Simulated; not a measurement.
# AlGeH₅ (singlet): one geometry, many settings at distance Al2–H7 = 1.974 Å

What do other methods and options give for AlGeH₅ (singlet) at this geometry, and how long do they take?

Program: an electronic-structure code, Gaussian basis. Level of theory: the settings change from run to run. These are calculated values, not measurements.

26 further runs of the same task are left out: 1 for a mislabelled method, 18 that didn't finish, 7 set aside as unsound or not needed.

**1. What is computed**

The geometry derives from a PBE0/def2-TZVP stationary point (not a proven minimum). One bond is set to the value named and the two fragments are kept rigid. No spin-orbit coupling is included. The filled d shell of Ge may be among the frozen orbitals whatever the setting's name suggests; the logs give the count.

7 atoms, charge 0, spin multiplicity 1.

Atoms are counted from 1 here; the program's logs count them from 0.

Bond lengths: Ge1–Al2 2.479 Å, Ge1–H3 1.541 Å, Ge1–H4 1.543 Å, Ge1–H5 1.543 Å, Al2–H6 1.588 Å, Al2–H7 1.974 Å. Angles: Al2–Ge1–H3 113.9°, Al2–Ge1–H4 111.3°, Al2–Ge1–H5 111.3°, H3–Ge1–H4 106.9°, H3–Ge1–H5 106.9°, H4–Ge1–H5 106.0°, Ge1–Al2–H6 121.3°, Ge1–Al2–H7 119.4°, H6–Al2–H7 119.3°.

Geometry (Å):

| atom | x (Å) | y (Å) | z (Å) |
| --- | --- | --- | --- |
| Ge1 | 0.0000 | 0.0041 | 0.6872 |
| Al2 | 0.0000 | 0.0043 | -1.7915 |
| H3 | 0.0000 | 1.4123 | 1.3121 |
| H4 | 1.2327 | -0.7355 | 1.2483 |
| H5 | -1.2327 | -0.7355 | 1.2483 |
| H6 | 0.0000 | 1.3614 | -2.6155 |
| H7 | 0.0000 | -1.7147 | -2.7620 |

**2. CCSD(T) on RHF/6-31G**

in.yaml reads:

```yaml
crystal:
  periodic: [false, false, false]
  atoms:
    - {symbol: Ge, position_ang: [0.000000, 0.004135, 0.687208]}
    - {symbol: Al, position_ang: [0.000000, 0.004261, -1.791505]}
    - {symbol: H, position_ang: [0.000000, 1.412261, 1.312142]}
    - {symbol: H, position_ang: [1.232737, -0.735515, 1.248279]}
    - {symbol: H, position_ang: [-1.232737, -0.735515, 1.248279]}
    - {symbol: H, position_ang: [0.000000, 1.361411, -2.615534]}
    - {symbol: H, position_ang: [0.000000, -1.714711, -2.761975]}
basis:
  gaussian: {orbitals: 6-31G, fitting: {mean_field: def2-universal-jkfit}}
magnetization: {spin_polarized: false}
correlation: {method: ccsd_t, electrons: all}
```

On the command line:

```
dft run in.yaml --threads 1 --pin off --events-out ev --progress --plain --max-ram 2393MiB
```

Output:

```text
Functional definition: HF
  name "HF"
  cite "Fock, Z. Phys. 61, 126 (1930) doi:10.1007/BF01340294"
  parent pbe
  exchange = exact_x
  correlation = 0
484 factors; integrals over basis functions are off by at most 1.2e-1 eV
mean field evaluation 1: about -63123.1283 eV, gradient 1.0e1 eV
mean field evaluation 2: about -63123.7258 eV, gradient 2.9e0 eV
mean field evaluation 4: about -63123.7782 eV, gradient 1.9e-1 eV
mean field evaluation 8: about -63123.7257 eV, gradient 2.9e0 eV
mean field -63123.77836243 eV, -2319.7560679854 hartree, gradient 7.2e-7 eV, S^2 0.000000; 0 other end points of the search recorded, 0 dependent functions left out
reference -63123.77836243 eV, -2319.7560679854 hartree; 25, 25 occupied and 27, 27 virtual orbitals, 484 factors
second order -8.41473478 eV of doubles, -0.00000000 eV of singles
cycle   1  -8.32336411 eV  change    9.1e-2 eV  update   8.1e-2
cycle   2  -8.81535562 eV  change   -4.9e-1 eV  update   3.2e-2
cycle   3  -8.81994667 eV  change   -4.6e-3 eV  update   1.1e-2
cycle   4  -8.81189148 eV  change    8.1e-3 eV  update   2.8e-3
cycle   5  -8.81585090 eV  change   -4.0e-3 eV  update   8.7e-4
cycle   6  -8.81563765 eV  change    2.1e-4 eV  update   3.2e-4
cycle   7  -8.81527862 eV  change    3.6e-4 eV  update   8.6e-5
cycle   8  -8.81536604 eV  change   -8.7e-5 eV  update   2.8e-5
cycle   9  -8.81537778 eV  change   -1.2e-5 eV  update   8.5e-6
perturbative correction -0.13812716 eV, -0.0050760793 hartree
Total energy: -63132.73186736 eV, -2320.0851032230 hartree
```

Wall time 1.7 s (1 thread of Arm Neoverse V2, shared host).

From the report: correlation -8.9535 eV; T1 0.006; largest double amplitude 0.05.

**3. CISD/def2-SVP**

in.yaml: that of step 2 with these lines changed.

```diff
@@ -11,4 +11,3 @@
 basis:
-  gaussian: {orbitals: 6-31G, fitting: {mean_field: def2-universal-jkfit}}
-magnetization: {spin_polarized: false}
-correlation: {method: ccsd_t, electrons: all}
+  gaussian: {orbitals: def2-SVP}
+correlation: {active_space: {ras: {orbitals: [6, 0, 50], electrons: 12, max_holes: 2, max_particles: 2}, fixed_orbitals: true}}
```

The command is unchanged.

Output:

```text
Functional definition: HF
  name "HF"
  cite "Fock, Z. Phys. 61, 126 (1930) doi:10.1007/BF01340294"
  parent pbe
  exchange = exact_x
  correlation = 0
731 factors; integrals over basis functions are off by at most 1.3e-3 eV
mean field evaluation 1: about -63124.2553 eV, gradient 1.2e1 eV
mean field evaluation 2: about -63124.2575 eV, gradient 1.2e1 eV
mean field evaluation 4: about -63125.1202 eV, gradient 1.6e0 eV
mean field evaluation 8: about -63125.1264 eV, gradient 2.2e-5 eV
mean field -63125.12638408 eV, -2319.8056068675 hartree, gradient 1.1e-6 eV, S^2 0.000000; 0 other end points of the search recorded, 0 dependent functions left out
reference -63125.12638408 eV, -2319.8056068675 hartree; 25, 25 occupied and 50, 50 virtual orbitals, 731 factors
state -63130.43737945 eV, -2320.0007823472 hartree
Total energy: -63130.43737945 eV, -2320.0007823472 hartree
```

Wall time 2 s (1 thread of Arm Neoverse V2, shared host).

From the report: 66,303 determinants.

**4. CCSD(T) on UHF/STO-3G**

in.yaml: that of step 3 with these lines changed.

```diff
@@ -11,3 +11,5 @@
 basis:
-  gaussian: {orbitals: def2-SVP}
-correlation: {active_space: {ras: {orbitals: [6, 0, 50], electrons: 12, max_holes: 2, max_particles: 2}, fixed_orbitals: true}}
+  gaussian: {orbitals: STO-3G}
+magnetization: {spin_polarized: true, initial_magnetization: 0}
+correlation: {method: ccsd_t, electrons: outside_noble_gas}
+accuracy: high
```

Same command.

Output, shortened:

```text
Functional definition: HF
  name "HF"
  cite "Fock, Z. Phys. 61, 126 (1930) doi:10.1007/BF01340294"
  parent pbe
[...]
500 factors; integrals over basis functions are off by at most 3.1e-9 eV
[...]
mean field -62412.25343756 eV, -2293.6080092855 hartree, gradient 9.0e-8 eV, S^2 0.000000; 3 other end points of the search recorded, 0 dependent functions left out
19 core orbitals not correlated, not the lowest: weight in the atoms' cores, before any rotation towards them, 0.959 or more for the frozen orbitals, at most 0.032 for the correlated occupied ones
reference -62412.25343756 eV, -2293.6080092855 hartree; 6, 6 occupied and 7, 7 virtual orbitals, 500 factors
second order -2.02519365 eV of doubles, -0.00000000 eV of singles
cycle   1  -2.68468133 eV  change   -6.6e-1 eV  update   7.8e-2
[...]
cycle  20  -3.08709466 eV  change  -8.1e-10 eV  update  2.7e-10
perturbative correction -0.02967046 eV, -0.0010903694 hartree
Total energy: -62415.37020269 eV, -2293.7225482913 hartree
```

Run time: 0.69 s. Hardware: 1 thread of Arm Neoverse V2, shared host.

From the report: ⟨S²⟩ of the determinant 0.000 (pure singlet: 0.00); correlation -3.1168 eV; T1 0.009; largest double amplitude 0.11.

**5. MRCISD+Q(relaxed)(2,5)/STO-3G**

in.yaml: that of step 4 with these lines changed.

```diff
@@ -12,4 +12,2 @@
   gaussian: {orbitals: STO-3G}
-magnetization: {spin_polarized: true, initial_magnetization: 0}
-correlation: {method: ccsd_t, electrons: outside_noble_gas}
-accuracy: high
+correlation: {method: fic_mrcisd_q_relaxed, electrons: valence, active_space: {window: {electrons: 2, orbitals: 5}}}
```

Same command.

Output, shortened:

```text
Functional definition: HF
  name "HF"
  cite "Fock, Z. Phys. 61, 126 (1930) doi:10.1007/BF01340294"
  parent pbe
[...]
336 factors; integrals over basis functions are off by at most 8.0e-5 eV
[...]
mean field -62412.25326676 eV, -2293.6080030088 hartree, gradient 1.1e-6 eV, S^2 0.000000; 0 other end points of the search recorded, 0 dependent functions left out
reference -62412.25326676 eV, -2293.6080030088 hartree; 25, 25 occupied and 7, 7 virtual orbitals, 336 factors
state -62413.09442492 eV, -2293.6389150011 hartree
contracted CI cycle   1: correlation 0.00000000 eV, 0.0000000000 hartree, residual 8.94e0 eV
contracted CI cycle   2: correlation -2.13874434 eV, -0.0785974046 hartree, residual 1.86e0 eV
contracted CI cycle   3: correlation -2.22093398 eV, -0.0816178185 hartree, residual 5.33e-1 eV
contracted CI cycle   4: correlation -2.22733026 eV, -0.0818528773 hartree, residual 1.54e-1 eV
contracted CI cycle   5: correlation -2.22789087 eV, -0.0818734792 hartree, residual 4.22e-2 eV
contracted CI cycle   6: correlation -2.22793527 eV, -0.0818751110 hartree, residual 1.41e-2 eV
contracted CI cycle   7: correlation -2.22794096 eV, -0.0818753203 hartree, residual 6.05e-3 eV
contracted CI cycle   8: correlation -2.22794194 eV, -0.0818753561 hartree, residual 1.86e-3 eV
state -62413.09442492 eV, -2293.6389150011 hartree; corrected -62415.46847604 eV, -2293.7261597703 hartree
WARN: 1 active orbitals are nearly empty or full. The corrections depend on them more than the energy does, and are more stable in an active space without them
Total energy: -62415.46847604 eV, -2293.7261597703 hartree
```

Wall time 1.9 s (1 thread of Arm Neoverse V2, shared host).

From the report: 17 determinants; active occupations 1.92, 0.08, 0.00, 0.00, 0.00. The report marks this result as in doubt.

**6. CCSD(T)/def2-SVP**

in.yaml: that of step 5 with these lines changed.

```diff
@@ -11,3 +11,5 @@
 basis:
-  gaussian: {orbitals: STO-3G}
-correlation: {method: fic_mrcisd_q_relaxed, electrons: valence, active_space: {window: {electrons: 2, orbitals: 5}}}
+  gaussian: {orbitals: def2-SVP}
+magnetization: {spin_polarized: false}
+hamiltonian: {xc: {name: PBE0}}
+correlation: {method: ccsd_t, electrons: valence}
```

The command is unchanged.

Output, shortened:

```text
Functional definition: PBE0
  name "PBE0"
  cite "Adamo & Barone, J. Chem. Phys. 110, 6158 (1999) doi:10.1063/1.478522"
  cite "Perdew, Burke & Ernzerhof, Phys. Rev. Lett. 77, 3865 (1996) doi:10.1103/PhysRevLett.77.3865"
  parent pbe
[...]
731 factors; integrals over basis functions are off by at most 1.3e-3 eV
[...]
mean field -63175.68158246 eV, -2321.6634761405 hartree, gradient 2.0e-6 eV, S^2 0.000000; 0 other end points of the search recorded, 0 dependent functions left out
14 core orbitals not correlated: weight in the atoms' cores, before any rotation towards them, 1.000 or more for the frozen orbitals, at most 0.000 for the correlated occupied ones
reference -63124.64056936 eV, -2319.7877535060 hartree; 11, 11 occupied and 50, 50 virtual orbitals, 731 factors
second order -8.77444367 eV of doubles, -0.35422412 eV of singles
cycle   1  -9.15768048 eV  change   -4.3e-2 eV  update   8.3e-2
[...]
cycle   8  -9.61669900 eV  change   -1.3e-5 eV  update   2.3e-5
perturbative correction -0.27675470 eV, -0.0101705475 hartree
Total energy: -63134.53402306 eV, -2320.1513312232 hartree
```

It took 3.4 s on 1 thread of Arm Neoverse V2, shared host.

From the report: correlation -9.8935 eV; T1 0.013; largest double amplitude 0.06. The orbitals are Kohn-Sham ones, so correlation energy and T1 don't compare with those on Hartree-Fock orbitals.

**7. MP2 on RHF/cc-pVDZ**

in.yaml: that of step 6 with these lines changed.

```diff
@@ -11,5 +11,5 @@
 basis:
-  gaussian: {orbitals: def2-SVP}
+  gaussian: {orbitals: cc-pVDZ}
 magnetization: {spin_polarized: false}
-hamiltonian: {xc: {name: PBE0}}
-correlation: {method: ccsd_t, electrons: valence}
+correlation: {method: mp2, electrons: all}
+scf: {lower_state_search: off}
```

The command is unchanged.

Output:

```text
Functional definition: HF
  name "HF"
  cite "Fock, Z. Phys. 61, 126 (1930) doi:10.1007/BF01340294"
  parent pbe
  exchange = exact_x
  correlation = 0
these checks for a lower state are left out or cut short: stability, starts, cluster_reference, orbital_swaps, neighbouring_geometries, increment
721 factors; integrals over basis functions are off by at most 1.2e-3 eV
mean field evaluation 1: about -63132.6346 eV, gradient 1.2e1 eV
mean field evaluation 2: about -63132.6481 eV, gradient 1.2e1 eV
mean field evaluation 4: about -63133.5206 eV, gradient 6.4e-1 eV
mean field evaluation 8: about -63133.5235 eV, gradient 2.2e-4 eV
mean field -63133.52353108 eV, -2320.1141963278 hartree, gradient 2.4e-6 eV, S^2 0.000000; 0 other end points of the search recorded, 0 dependent functions left out
reference -63133.52353108 eV, -2320.1141963278 hartree; 25, 25 occupied and 45, 45 virtual orbitals, 721 factors
second order -5.65658454 eV of doubles, -0.00000000 eV of singles
Total energy: -63139.18011562 eV, -2320.3220719755 hartree
Checks for a lower state left out: stability, starts, cluster_reference, orbital_swaps, neighbouring_geometries, increment
```

Wall time 0.78 s (1 thread of Arm Neoverse V2, shared host).

**8. MP2 on UHF/cc-pVDZ**

in.yaml: that of step 7 with these lines changed.

```diff
@@ -12,4 +12,5 @@
   gaussian: {orbitals: cc-pVDZ}
-magnetization: {spin_polarized: false}
-correlation: {method: mp2, electrons: all}
-scf: {lower_state_search: off}
+magnetization: {spin_polarized: true, initial_magnetization: 0}
+correlation: {method: mp2, electrons: outside_noble_gas}
+accuracy: high
+output: {forces: true}
```

Same command.

Output, shortened:

```text
Functional definition: HF
  name "HF"
  cite "Fock, Z. Phys. 61, 126 (1930) doi:10.1007/BF01340294"
  parent pbe
[...]
1578 factors; integrals over basis functions are off by at most 4.7e-9 eV
[...]
mean field -63133.52364960 eV, -2320.1142006834 hartree, gradient 2.4e-8 eV, S^2 0.000000; 0 other end points of the search recorded, 0 dependent functions left out
19 core orbitals not correlated: weight in the atoms' cores, before any rotation towards them, 0.999 or more for the frozen orbitals, at most 0.000 for the correlated occupied ones
reference -63133.52364960 eV, -2320.1142006834 hartree; 6, 6 occupied and 45, 45 virtual orbitals, 1578 factors
second order -4.62628320 eV of doubles, -0.00000000 eV of singles
[...]
Total energy: -63138.14993280 eV, -2320.2842134553 hartree
Atom 0 at     0.000000     0.004135     0.687208 Å, force    -0.000000    -0.109684     0.312080 eV/Å
Atom 1 at     0.000000     0.004261    -1.791505 Å, force    -0.000000    -2.130794    -1.464342 eV/Å
Atom 2 at     0.000000     1.412261     1.312142 Å, force     0.000000     0.063139    -0.038978 eV/Å
Atom 3 at     1.232737    -0.735515     1.248279 Å, force     0.040130    -0.014601    -0.018055 eV/Å
Atom 4 at    -1.232737    -0.735515     1.248279 Å, force    -0.040130    -0.014601    -0.018055 eV/Å
Atom 5 at     0.000000     1.361411    -2.615534 Å, force     0.000000    -0.100451    -0.059421 eV/Å
Atom 6 at     0.000000    -1.714711    -2.761975 Å, force    -0.000000     2.306992     1.286772 eV/Å
Dipole moment:    -0.000000     0.151253     0.008284 e Å
```

Wall time 8 s (1 thread of Arm Neoverse V2, shared host).

From the report: ⟨S²⟩ of the determinant 0.000 (pure singlet: 0.00).

**9. BCCD on UHF/cc-pVDZ**

in.yaml: that of step 8 with these lines changed.

```diff
@@ -13,4 +13,3 @@
 magnetization: {spin_polarized: true, initial_magnetization: 0}
-correlation: {method: mp2, electrons: outside_noble_gas}
-accuracy: high
-output: {forces: true}
+correlation: {method: bccd, electrons: outside_noble_gas}
+scf: {lower_state_search: off}
```

The command is unchanged.

Output, shortened:

```text
Functional definition: HF
  name "HF"
  cite "Fock, Z. Phys. 61, 126 (1930) doi:10.1007/BF01340294"
  parent pbe
[...]
721 factors; integrals over basis functions are off by at most 1.2e-3 eV
[...]
mean field -63133.52353108 eV, -2320.1141963278 hartree, gradient 2.0e-6 eV, S^2 0.000000; 0 other end points of the search recorded, 0 dependent functions left out
19 core orbitals not correlated: weight in the atoms' cores, before any rotation towards them, 0.999 or more for the frozen orbitals, at most 0.000 for the correlated occupied ones
reference -63133.52353108 eV, -2320.1141963278 hartree; 6, 6 occupied and 45, 45 virtual orbitals, 721 factors
second order -4.62620235 eV of doubles, -0.00000000 eV of singles
cycle   1  -5.53090026 eV  change   -9.0e-1 eV  update   7.6e-2
[...]
cycle   9  -5.87358365 eV  change  -3.3e-10 eV  update   7.7e-6
Total energy: -63139.39711473 eV, -2320.3300465457 hartree
Checks for a lower state left out: stability, starts, cluster_reference, orbital_swaps, neighbouring_geometries, increment
```

It took 2.1 s on 1 thread of Arm Neoverse V2, shared host.

From the report: ⟨S²⟩ of the determinant 0.000 (pure singlet: 0.00); correlation -5.8736 eV; largest double amplitude 0.05.

**10. CCSD on UHF/cc-pVDZ**

in.yaml: that of step 9 with these lines changed.

```diff
@@ -13,3 +13,3 @@
 magnetization: {spin_polarized: true, initial_magnetization: 0}
-correlation: {method: bccd, electrons: outside_noble_gas}
-scf: {lower_state_search: off}
+correlation: {method: ccsd, electrons: outside_noble_gas}
+accuracy: high
```

Launched as before.

Output, shortened:

```text
Functional definition: HF
  name "HF"
  cite "Fock, Z. Phys. 61, 126 (1930) doi:10.1007/BF01340294"
  parent pbe
[...]
1578 factors; integrals over basis functions are off by at most 4.7e-9 eV
[...]
mean field -63133.52364960 eV, -2320.1142006834 hartree, gradient 2.4e-8 eV, S^2 0.000000; 0 other end points of the search recorded, 0 dependent functions left out
19 core orbitals not correlated: weight in the atoms' cores, before any rotation towards them, 0.999 or more for the frozen orbitals, at most 0.000 for the correlated occupied ones
reference -63133.52364960 eV, -2320.1142006834 hartree; 6, 6 occupied and 45, 45 virtual orbitals, 1578 factors
second order -4.62628320 eV of doubles, -0.00000000 eV of singles
cycle   1  -5.51859243 eV  change   -8.9e-1 eV  update   7.6e-2
[...]
cycle  20  -5.87811206 eV  change   1.6e-10 eV  update   1.2e-9
Total energy: -63139.40176166 eV, -2320.3302173172 hartree
```

It took 5.5 s on 1 thread of Arm Neoverse V2, shared host; peak memory 0.31 GiB.

From the report: ⟨S²⟩ of the determinant 0.000 (pure singlet: 0.00); correlation -5.8781 eV; T1 0.013; largest double amplitude 0.06.

**11. The runs in one table**

Where basis and cores are those of an earlier RCCSDT(Q)/cc-pVDZ run (-63139.5650 eV), and the state is the same kind, the miss against it is given. † marks a result that the program doubts.

| level | correlated | functions | energy (eV) | from RCCSDT(Q) (meV) | time |
| --- | --- | --- | --- | --- | --- |
| CCSD(T) on RHF/6-31G | all | 52 | -63132.7319 |  | 1.7 s |
| CISD/def2-SVP | outside noble gas | 75 | -63130.4374 |  | 2 s |
| CCSD(T) on UHF/STO-3G | outside noble gas | 32 | -62415.3702 |  | 0.69 s |
| MRCISD+Q(relaxed)(2,5)/STO-3G † | valence | 32 | -62415.4685 |  | 1.9 s |
| CCSD(T)/def2-SVP (on PBE0 orbitals) | valence | 75 | -63134.5340 |  | 3.4 s |
| MP2 on RHF/cc-pVDZ | all | 70 | -63139.1801 |  | 0.78 s |
| MP2 on UHF/cc-pVDZ | outside noble gas | 70 | -63138.1499 | 1415.1 | 8 s |
| BCCD on UHF/cc-pVDZ | outside noble gas | 70 | -63139.3971 | 167.9 | 2.1 s |
| CCSD on UHF/cc-pVDZ | outside noble gas | 70 | -63139.4018 | 163.2 | 5.5 s |

**12. Outcome**

| quantity | value |
| --- | --- |
| runs | 9 |
| quickest | CCSD(T) on UHF/STO-3G, 0.69 s |
| slowest | MP2 on UHF/cc-pVDZ, 8 s |

In words: Total energies in different bases, with other cores or another treatment of relativity can't be set against each other. MP2 on UHF/cc-pVDZ took 12 times as long as CCSD(T) on UHF/STO-3G; the jobs differ in more than the method. Among the correlated runs with a miss given, it spans +163 to +1415 meV.
